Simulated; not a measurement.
# WSe2: N on a Se site, part 3 of 4

What does N on a Se site do to the electrons of WSe2 (P-6m2 host)? The defect is relaxed in a supercell and its densities are compared with the perfect crystal's.

DFT PBE, scalar-relativistic, plane waves, PAW. The steps go on from the part before.

### 4 The neutral defect

input.yaml

```yaml
crystal:
  lattice:
    - [-6.635875, 11.493672, 1.0e-06]
    - [6.635876, 11.493672, 2.0e-06]
    - [1.658969, 2.873418, -16.658142]
  atoms:
    - { symbol: W, position: [0.5005576753, 0.0008326251, -0.0022373652] }
    - { symbol: W, position: [0.500377618, 0.2499856349, -0.0008970289] }
    - { symbol: W, position: [0.7559034758, 0.0052863614, 0.0027787904], spin: 0.2 }
    - { symbol: W, position: [-0.0120344029, 0.0052875204, 0.0027709778], spin: 0.2 }
    - { symbol: W, position: [-0.0002857683, 0.249985757, -0.0008950605] }
    - { symbol: W, position: [0.0002676619, 0.5003472048, -0.0021053787] }
    - { symbol: W, position: [-0.0002964327, 0.7506667313, -0.000896076] }
    - { symbol: W, position: [0.2490165371, 0.0008302378, -0.002236593] }
    - { symbol: W, position: [0.2497643753, 0.2508511098, -0.0021047656] }
    - { symbol: W, position: [0.2497571429, 0.5003447295, -0.0021057461] }
    - { symbol: W, position: [0.5005559478, 0.4996265301, -0.0022379548] }
    - { symbol: W, position: [0.4999431633, 0.750714009, -0.0029096415] }
    - { symbol: W, position: [0.75592735, 0.2373170809, 0.0027638425], spin: 0.2 }
    - { symbol: W, position: [0.7502188323, 0.4996271866, -0.0022367196] }
    - { symbol: W, position: [0.7502183333, 0.7511708754, -0.0022346644] }
    - { symbol: W, position: [0.2490177465, 0.7511697012, -0.0022349509] }
    - { symbol: "N", position: [0.833284544, 0.0967037447, 0.9463463358], spin: 0.16 }
    - { symbol: Se, position: [0.3330635603, 0.1093889787, 0.8973264493] }
    - { symbol: Se, position: [0.3344548187, 0.3583315199, 0.897567551] }
    - { symbol: Se, position: [0.3330600745, 0.6087863366, 0.8973264124] }
    - { symbol: Se, position: [0.5895674457, 0.1078840017, 0.8995654141] }
    - { symbol: Se, position: [0.5895710903, 0.352663408, 0.8995651004] }
    - { symbol: Se, position: [0.832725757, 0.3526701612, 0.8995652958] }
    - { symbol: Se, position: [0.8336638715, 0.6087896268, 0.8973272659] }
    - { symbol: Se, position: [0.8327107926, 0.8647378478, 0.899570187] }
    - { symbol: Se, position: [0.0775116826, 0.1078849881, 0.8995624903] }
    - { symbol: Se, position: [0.0826685277, 0.3583336178, 0.897568636] }
    - { symbol: Se, position: [0.0826628544, 0.610125531, 0.8975678503] }
    - { symbol: Se, position: [0.0775098769, 0.8647358412, 0.8995660182] }
    - { symbol: Se, position: [0.3321316507, 0.8596502518, 0.8969434445] }
    - { symbol: Se, position: [0.5838362635, 0.6079447047, 0.8969420177] }
    - { symbol: Se, position: [0.5838343803, 0.8596494883, 0.896939159] }
    - { symbol: Se, position: [0.8332699488, 0.0545234549, 0.1152017692] }
    - { symbol: Se, position: [0.3332501138, 0.0588715313, 0.097900496] }
    - { symbol: Se, position: [0.3329385994, 0.3087483909, 0.0989383066] }
    - { symbol: Se, position: [0.3332489717, 0.558824908, 0.0979017583] }
    - { symbol: Se, position: [0.5834627041, 0.0578816175, 0.099492154] }
    - { symbol: Se, position: [0.5834722048, 0.3087973428, 0.0994881054] }
    - { symbol: Se, position: [0.8327018414, 0.3088057562, 0.0994887363] }
    - { symbol: Se, position: [0.8332933626, 0.5588278607, 0.0979018858] }
    - { symbol: Se, position: [0.832702272, 0.8086488397, 0.0994930351] }
    - { symbol: Se, position: [0.0836302196, 0.0578777487, 0.0994923706] }
    - { symbol: Se, position: [0.0834277329, 0.3087520994, 0.0989382969] }
    - { symbol: Se, position: [0.083422314, 0.5582657753, 0.0989372653] }
    - { symbol: Se, position: [0.0836179602, 0.8086523228, 0.0994940909] }
    - { symbol: Se, position: [0.3335323852, 0.8087713945, 0.0976476189] }
    - { symbol: Se, position: [0.5831302484, 0.5591695831, 0.0976473539] }
    - { symbol: Se, position: [0.5831317542, 0.8087741883, 0.097652735] }
magnetization:
  spin_polarized: true
basis:
  ecutwfc: 420
  fft_grid_basis: typed
kpoints:
  mp_grid: { grid: [1, 1, 1] }
hamiltonian:
  xc: pbe
  pseudopotentials: { kind: paw }
scf:
  occupations: { method: gaussian, width: 0.05 }
output:
  forces: true
  stress: false
  eigenvalues: true
  bader: true
  write_density: true
  volumetric_format: npy
  populations: true
```

Run with:

```console
$ dft run input.yaml --threads 8 --pin off --max-ram 16384MiB --backend cpu --events-out ev --progress --plain --runs-dir out
```

The log of the run:

```text
Warning: RAYON_NUM_THREADS=8 ignored (pool sized by the plan → 8); use --threads N
Engine: dft, aarch64-unknown-linux-gnu
Pseudopotentials: kind: paw
Pseudopotential: W, paw, valence charge 14, recommended cutoff 420 eV (normal), W.paw
Pseudopotential: N, paw, valence charge 5, recommended cutoff 420 eV (normal), N.paw
Pseudopotential: Se, paw, valence charge 16, recommended cutoff 420 eV (normal), Se.paw
Functional definition: PBE
  parameter kappa = 0.804
  parameter beta = 0.06672455060314922
  exchange = pbe_x(kappa = kappa, mu = beta*pi^2/3)
  correlation = pbe_c(beta = beta)
Crystal: 48 atoms, lattice volume = 2541.052 Å³
Basis set: ecut = 420 eV, 49711 PW (Γ), exchange–correlation on 180×180×240 points (8 copies of the dense FFT grid, shifted against one another)
Bands: 436, of which v1, the nominal top of the filled ones, is band 363 counted from 1 (362 counted from 0)
Symmetry: 1 space group operations
Space group: P1 (ITA 1), of the structure as read, at distance tolerance 1.4e-4 Å
Magnetic group: BNS 1.1 (UNI 1), of the structure as read, at distance tolerance 1.4e-4 Å
k-points: 1
Non-local potential: W, projectors of the file, l = 0: 3, l = 1: 2, l = 2: 2, l = 3: 1
Non-local potential: N, projectors of the file, l = 0: 2, l = 1: 2, l = 2: 1
Non-local potential: Se, projectors of the file, l = 0: 2, l = 1: 2, l = 2: 3, l = 3: 1
PAW form: soft (Blöchl's): semilocal exchange-correlation on the pseudo side does not see the compensation charge
PAW one-centre angular grid: W, 590 points (default); XC on 64 Gauss nodes
PAW one-centre angular grid: N, 110 points (default); XC on 64 Gauss nodes
PAW one-centre angular grid: Se, 590 points (default); XC on 64 Gauss nodes
Initial density: superposition of atomic densities (neutral atoms: chi_scale 0, normalization atom)
Starting moments: Σ|m| = 0.76 μB on 4 of 48 sites
Initial wavefunctions: pseudopotential atomic-orbital guess
Functional: x = pbe(κ = 0.804, μ = 0.2195149727645171), c = pbe(β = 0.06672455060314922)
iter 1 solved again at ethr=2.34e-3 eV; its pass at ethr=3.10e-3 eV (dr2=1.69e1 eV) is discarded
SCF iter   1: F=—  HF=-336109.551171 eV  |F-HF|=—  |Δ(HF+E_count)|=         —  Δρ=1.10e-2 (↑1.10e-2 ↓1.10e-2)  dr2=1.70e1  dr2_m=2.36e-2  M=0.390 μB ∫|m|=0.417 μB  β_m=0.30  ethr=2.34e-3  ⟨swp⟩=1.5  Hψ=4498  notcnv=0
Mixer restart at iter 1: flushing history
preconditioner: auto → LDOS  [metal: Δε(μ)=0.036 eV  Ē_g=8.760 eV  σ=0.050 eV  W_gap=0.39  n_scr=456 (ndim 8)  ℏωp=12.5 eV  f_vac=0.595  D(μ)=19.82/eV (n_scr^D=78)]
spin=Collinear: LDOS preconditioning applied to the charge; magnetization (m = ρ↑ − ρ↓) channel mixes plain (no charge-response kernel on spin).
[... 2 lines left out ...]
spin=Collinear: Resta preconditioning applied to the charge; magnetization (m = ρ↑ − ρ↓) channel mixes plain (no charge-response kernel on spin).
[... 13 lines left out ...]
SCF iter  16: F=—  HF=-336109.016621 eV  |F-HF|=—  |Δ(HF+E_count)|=   2.70e-8  Δρ=6.05e-7 (↑5.95e-7 ↓6.05e-7)  dr2=5.36e-8  dr2_m=4.84e-9  M=0.976 μB ∫|m|=1.179 μB  β_m=0.47  ethr=1.33e-11  ⟨swp⟩=2.0  Hψ=1128  notcnv=0  defer=124
SCF iter  17: F=—  HF=-336109.016621 eV  |F-HF|=—  |Δ(HF+E_count)|=   6.23e-9  Δρ=3.98e-7 (↑2.63e-7 ↓3.98e-7)  dr2=1.07e-8  dr2_m=1.67e-9  M=0.976 μB ∫|m|=1.179 μB  β_m=0.46  ethr=7.39e-12  ⟨swp⟩=12.5  Hψ=3657  notcnv=0
SCF iter  18: F=-336109.016621 eV  HF=-336109.016621 eV  |F-HF|=1.80e-9  |Δ(HF+E_count)|=   2.44e-9  Δρ=2.39e-7 (↑2.39e-7 ↓1.68e-7)  dr2=4.59e-9  dr2_m=5.73e-10  M=0.976 μB ∫|m|=1.179 μB  ethr=1.47e-12  ⟨swp⟩=3.0  Hψ=1771  notcnv=0
SCF 1 converged in 18 iterations: F = -336109.016621 eV  dr2 = 4.59e-9
SCF converged after 18 iterations
Magnetization: 0.9761 μB (362.9881 up, 362.0119 down)
Absolute magnetization: 1.1820 μB (∫|ρ↑−ρ↓|, with the PAW one-centre terms)
Spin contamination: 0.0033 ħ² per cell (⟨S²⟩ above its minimum at these occupations)
Per-site moments (μB) at R_I (Å): [(0.04588589003076954, 1.0481934375225137), (0.010851025234256328, 1.046701457352077), (0.012448538416954934, 0.8296127764693283), (0.012434056191482563, 0.8295487692291298), (0.010853892457846603, 1.0467193180699919), (0.0019101963887339511, 1.0483076428576041), (0.010852810878416731, 1.0467076671681084), (0.04590287446498471, 1.048173759431384), (0.0019180183944140887, 1.0483129030219522), (0.0019090249034179425, 1.048307118731863), (0.04588985497906791, 1.0481816258773113), (-0.00465272525080515, 1.0487242623984785), (0.012412140154176613, 0.8296794819009422), (0.04588572538618037, 1.0481758114052022), (0.04586909309704366, 1.0481835651659697), (0.04590376793099729, 1.0481632190388288), (0.16211810846441324, 0.8295487692291298), (0.004420492518482002, 1.049520185937373), (0.0004402548180156239, 1.0501809606261847), (0.004418130388627349, 1.0495097410153293), (0.00885932722831229, 1.046701457352077), (0.008863881885928897, 1.0467061657196386), (0.008858591282512053, 1.0467193180699919), (0.004416512643012642, 1.0495118465251083), (0.008869589229113373, 1.0467076671681084), (0.008864881978602225, 1.0467245280096447), (0.00043960142149957127, 1.0501952559271384), (0.00044015202097881165, 1.0501873491805198), (0.008875951221003082, 1.046719484986387), (-0.002038420288947396, 1.049875896190517), (-0.002037234156636494, 1.049873263538431), (-0.002037564907757503, 1.0499004786320505), (0.015394011170897186, 1.0652604257599376), (0.004346206968410662, 1.0483129030219522), (-0.0005592488239036468, 1.0491996563779502), (0.00434524486910416, 1.048307118731863), (0.0018797570668579186, 1.0501483384391206), (0.0018834481014116738, 1.0501149099840206), (0.0018828218687844181, 1.0501441009892107), (0.004344073039064516, 1.0483076428576041), (0.001882451294943014, 1.0501285618531353), (0.0018833178618417133, 1.0501561707752176), (-0.0005591732348074635, 1.0491876557234514), (-0.0005596870529098391, 1.0492037088672148), (0.0018840929782258555, 1.0501196709198195), (-0.0012018596517656885, 1.0481632190388288), (-0.001201794652143945, 1.0481758114052022), (-0.0012011178939746292, 1.0481835651659697)]
Free energy (F): -336109.016621 eV
Harris-Foulkes:  -336109.016621 eV  (|F-HF|=1.80e-9)
Internal energy: -336109.014423 eV  (E = F + TS)
E sigma→0 (E₀):  -336109.015522 eV
Entropy (-TS):   -0.002199 eV (-0.046 meV/atom)
Fermi energy:    1.773936 eV
--- Per-component energies (eV) ---
  E_band       = -21108.203576
  E_kinetic    = 11008.641743
  E_local      = -498802.580420  (includes V_loc(G=0)·N_el)
  E_nonlocal   = -18397.175925
  E_hartree    = 243636.186463
  E_xc         = -7563.469967
  E_vxc        = -6943.505899  (∫ρ·V_xc dr)
  E_paw        = -196384.468937  (= ΣΔE_a)
  E_vpaw       = 4754.063741  (= ΣTr[D̂ρ^β])
  E_aug_tail   = -0.019252  (compensation charges beyond the density's cutoff)
  E_ewald      = 130393.871873
  E_smearing   = -0.002199  (= −TS)
  E_closure    = 0.000000  (closes the sum)
  Σ components = -336109.016621   (vs F -336109.016621, Δ=0.00e0)
--- Forces (eV/Å), atoms counted from 1 ---
  atom   1  W     -0.01153876    -0.00447712     0.00469143
  atom   2  W     -0.00037264    -0.00015887    -0.00124073
  atom   3  W     -0.00376964     0.00942801     0.02489863
  atom   4  W      0.00533480    -0.00724847     0.02312459
  atom   5  W      0.00029753    -0.00124132    -0.00104281
  atom   6  W     -0.00215674     0.00090765     0.00094133
  atom   7  W     -0.00038983    -0.00045350    -0.00082875
  atom   8  W     -0.00903265    -0.00643214     0.00470676
  atom   9  W      0.00235471     0.00064157     0.00102514
  atom  10  W     -0.00035367    -0.00206739     0.00087626
  atom  11  W     -0.00193902     0.01210608     0.00450177
  atom  12  W      0.00099220    -0.00260848     0.00910230
  atom  13  W     -0.00788353    -0.00576421     0.02246263
  atom  14  W      0.00909598    -0.00640354     0.00446690
  atom  15  W      0.01146600    -0.00419040     0.00460936
  atom  16  W      0.00192014     0.01118545     0.00466585
  atom  17  N      0.00470511     0.00154416    -0.02369598
  atom  18  Se     0.00222682     0.00118426    -0.00874123
  atom  19  Se     0.00258955    -0.00125727    -0.00238448
  atom  20  Se    -0.00003325    -0.00229037    -0.00868145
  atom  21  Se     0.00759465     0.00316936    -0.00234944
  atom  22  Se     0.00084968    -0.00789623    -0.00195644
  atom  23  Se    -0.00697633     0.00458015    -0.00180837
  atom  24  Se    -0.00238314     0.00106789    -0.00865200
  atom  25  Se    -0.00758553     0.00380829    -0.00240721
  atom  26  Se     0.00693105     0.00495190    -0.00254902
  atom  27  Se    -0.00014269     0.00320170    -0.00247186
  atom  28  Se    -0.00237428    -0.00124517    -0.00249785
  atom  29  Se    -0.00065138    -0.00852025    -0.00267503
  atom  30  Se     0.00483784    -0.00316504    -0.00455564
  atom  31  Se    -0.00501298    -0.00347159    -0.00452391
  atom  32  Se     0.00009772     0.00705547    -0.00465462
  atom  33  Se     0.00025840    -0.00030270    -0.01363682
  atom  34  Se     0.00270232     0.00148713     0.00503967
  atom  35  Se     0.00043699    -0.00013178     0.00241662
  atom  36  Se     0.00006666    -0.00273813     0.00517668
  atom  37  Se     0.01159714     0.00344100    -0.00494474
  atom  38  Se     0.00238832    -0.00987912    -0.00378210
  atom  39  Se    -0.00845791     0.00745302    -0.00422332
  atom  40  Se    -0.00253919     0.00127242     0.00505860
  atom  41  Se    -0.00995343     0.00327264    -0.00421902
  atom  42  Se     0.00877160     0.00863308    -0.00461993
  atom  43  Se    -0.00023696     0.00043502     0.00233064
  atom  44  Se    -0.00038927    -0.00011736     0.00238149
  atom  45  Se    -0.00274945    -0.00969899    -0.00350650
  atom  46  Se     0.00319381    -0.00172597    -0.00211147
  atom  47  Se    -0.00367971    -0.00199075    -0.00203222
  atom  48  Se    -0.00010740     0.00464868    -0.00180396
  max |Σ_I F_I| component: 1.20e-4 eV/Å
--- Band table (eV) ---
[... 2 lines left out ...]
--- Löwdin populations: 48 sites ---
  site symbol       q [e]    m [muB]
     0      W     13.5964     0.0691
     1      W     13.5990     0.0153
     2      W     13.4316     0.0262
     3      W     13.4316     0.0262
     4      W     13.5990     0.0153
     5      W     13.6018     0.0016
     6      W     13.5990     0.0153
     7      W     13.5964     0.0692
     8      W     13.6018     0.0016
     9      W     13.6018     0.0016
    10      W     13.5964     0.0691
    11      W     13.6052    -0.0055
    12      W     13.4317     0.0261
    13      W     13.5964     0.0691
    14      W     13.5964     0.0691
    15      W     13.5964     0.0692
    16      N      5.5748     0.2172
    17     Se     16.0997     0.0122
    18     Se     16.0945     0.0013
    19     Se     16.0997     0.0122
    20     Se     16.1027     0.0157
    21     Se     16.1027     0.0157
    22     Se     16.1027     0.0157
    23     Se     16.0997     0.0122
    24     Se     16.1027     0.0157
    25     Se     16.1027     0.0157
    26     Se     16.0944     0.0013
    27     Se     16.0945     0.0013
    28     Se     16.1027     0.0158
    29     Se     16.0946    -0.0035
    30     Se     16.0946    -0.0035
    31     Se     16.0946    -0.0035
    32     Se     16.1327     0.0210
    33     Se     16.0909     0.0120
    34     Se     16.0968    -0.0006
    35     Se     16.0908     0.0120
    36     Se     16.1045     0.0033
    37     Se     16.1045     0.0033
    38     Se     16.1045     0.0033
    39     Se     16.0908     0.0120
    40     Se     16.1045     0.0033
    41     Se     16.1045     0.0033
    42     Se     16.0967    -0.0006
    43     Se     16.0968    -0.0006
    44     Se     16.1045     0.0033
    45     Se     16.0889    -0.0022
    46     Se     16.0889    -0.0022
    47     Se     16.0889    -0.0022
  spilling = 0.004514 (of n_electrons = 725.000000)
--- Bader charges: 48 sites ---
  site symbol  charge [e]  shift [e]    m [muB]
     0      W      1.0924     0.0022     0.0642
     1      W      1.0942     0.0022     0.0146
     2      W      1.3093     0.0011     0.0291
     3      W      1.3093     0.0011     0.0291
     4      W      1.0942     0.0022     0.0146
     5      W      1.0900     0.0022     0.0024
     6      W      1.0941     0.0022     0.0146
     7      W      1.0925     0.0022     0.0642
     8      W      1.0901     0.0022     0.0024
     9      W      1.0900     0.0022     0.0024
    10      W      1.0925     0.0022     0.0642
    11      W      1.0872     0.0022    -0.0064
    12      W      1.3092     0.0011     0.0290
    13      W      1.0925     0.0022     0.0642
    14      W      1.0924     0.0022     0.0642
    15      W      1.0925     0.0022     0.0642
    16      N     -1.2294     0.0014     0.1932
    17     Se     -0.5472     0.0011     0.0123
    18     Se     -0.5445     0.0011     0.0025
    19     Se     -0.5472     0.0011     0.0123
    20     Se     -0.5455     0.0010     0.0180
    21     Se     -0.5456     0.0010     0.0180
    22     Se     -0.5456     0.0010     0.0180
    23     Se     -0.5472     0.0011     0.0122
    24     Se     -0.5455     0.0010     0.0180
    25     Se     -0.5455     0.0010     0.0180
    26     Se     -0.5445     0.0011     0.0025
    27     Se     -0.5444     0.0011     0.0025
    28     Se     -0.5455     0.0010     0.0180
    29     Se     -0.5450     0.0011     0.0004
    30     Se     -0.5450     0.0011     0.0004
    31     Se     -0.5449     0.0011     0.0004
    32     Se     -0.5097     0.0008     0.0229
    33     Se     -0.5426     0.0011     0.0122
    34     Se     -0.5458     0.0011     0.0008
    35     Se     -0.5427     0.0011     0.0122
    36     Se     -0.5517     0.0011     0.0074
    37     Se     -0.5516     0.0011     0.0074
    38     Se     -0.5516     0.0011     0.0074
    39     Se     -0.5426     0.0011     0.0122
    40     Se     -0.5516     0.0011     0.0074
    41     Se     -0.5516     0.0011     0.0074
    42     Se     -0.5458     0.0011     0.0008
    43     Se     -0.5457     0.0011     0.0008
    44     Se     -0.5517     0.0011     0.0074
    45     Se     -0.5417     0.0012     0.0022
    46     Se     -0.5417     0.0012     0.0022
    47     Se     -0.5417     0.0012     0.0022
  estimated error of the sums over rays = 8.3e-4 e
```

It took 2 min on 8 threads of Arm Neoverse V2, shared host; peak memory 5.7 GiB.

Spin density, up less down.

Spin density, up less down in a lattice plane of the grid's cell (edges 13.27 and 16.99 Å, at 0.833 of the third edge), which holds N and Se.

Ten even steps from '0' (-3.07 × 10⁻³ e/Å³) to '9' (104.06 × 10⁻³ e/Å³):
```
006000000000000000
029100000000000000
000000000000000000
000000000000000000
000000000000000000
000000000000000000
000000000000000000
000000000000000000
000000000000000000
000000000000000000
000000000000000000
000000000000000000
000000000000000000
000000000000000000
000000000000000000
000000000000000000
000000000000000000
000000000000000000
000000000000000000
011010000000000001
```
Columns run along the first of these edges and rows up along the second, over one cell in 18 and 20 even steps from the bottom left corner. Atoms in the plane (fractional): N at (0.10, 0.95), Se at (0.35, 0.90), Se at (0.61, 0.90), Se at (0.86, 0.90), Se at (0.05, 0.12), Se at (0.31, 0.10), Se at (0.56, 0.10), Se at (0.81, 0.10).

*How large is the moment, and where does it sit?*

The supercell carries 1.0 μB. The unpaired spin is partly localised: about 25 % lies on the atoms within 3.2 Å of the site, which are 10 % of all atoms; the largest shares are on the N atom at the site (20 %) and six W atoms 5.3 Å from the site (35 % together).

Density of the defect cell less that of the perfect one in a lattice plane of the grid's cell (edges 13.27 and 16.99 Å, at 0.833 of the third edge), which holds N and Se.

Values in e/Å³, 12 rows by 10 columns:
```
 -0.09 -17.81  -0.17   0.56  -0.86   0.00  -3.51   0.00  -0.38   1.18
  0.00  -0.33  -0.08   0.03  -0.01   0.00   0.03   0.02  -0.01   0.02
  0.00   0.00   0.00   0.00   0.00   0.00   0.00   0.00   0.00   0.00
  0.00   0.00   0.00   0.00   0.00   0.00   0.00   0.00   0.00   0.00
  0.00   0.00   0.00   0.00   0.00   0.00   0.00   0.00   0.00   0.00
  0.00   0.00   0.00   0.00   0.00   0.00   0.00   0.00   0.00   0.00
  0.00   0.00   0.00   0.00   0.00   0.00   0.00   0.00   0.00   0.00
  0.00   0.00   0.00   0.00   0.00   0.00   0.00   0.00   0.00   0.00
  0.01   0.00   0.00   0.00   0.00   0.00   0.00   0.00   0.00   0.00
  0.16   0.15   0.00   0.00   0.00  -0.02  -0.02   0.00   0.00   0.00
 -0.21  -2.25   0.01   0.26  -0.01   0.02   0.35  -0.01   0.33   0.01
  0.35   0.31   0.36  -0.01   0.00  -0.01  -0.01   0.00   0.00  -0.02
```
Columns run along the first of these edges and rows up along the second, over one cell in 10 and 12 even steps from the bottom left corner. Atoms in the plane (fractional): N at (0.10, 0.95), Se at (0.35, 0.90), Se at (0.61, 0.90), Se at (0.86, 0.90), Se at (0.05, 0.12), Se at (0.31, 0.10), Se at (0.56, 0.10), Se at (0.81, 0.10).

[end of part 3 of 4]
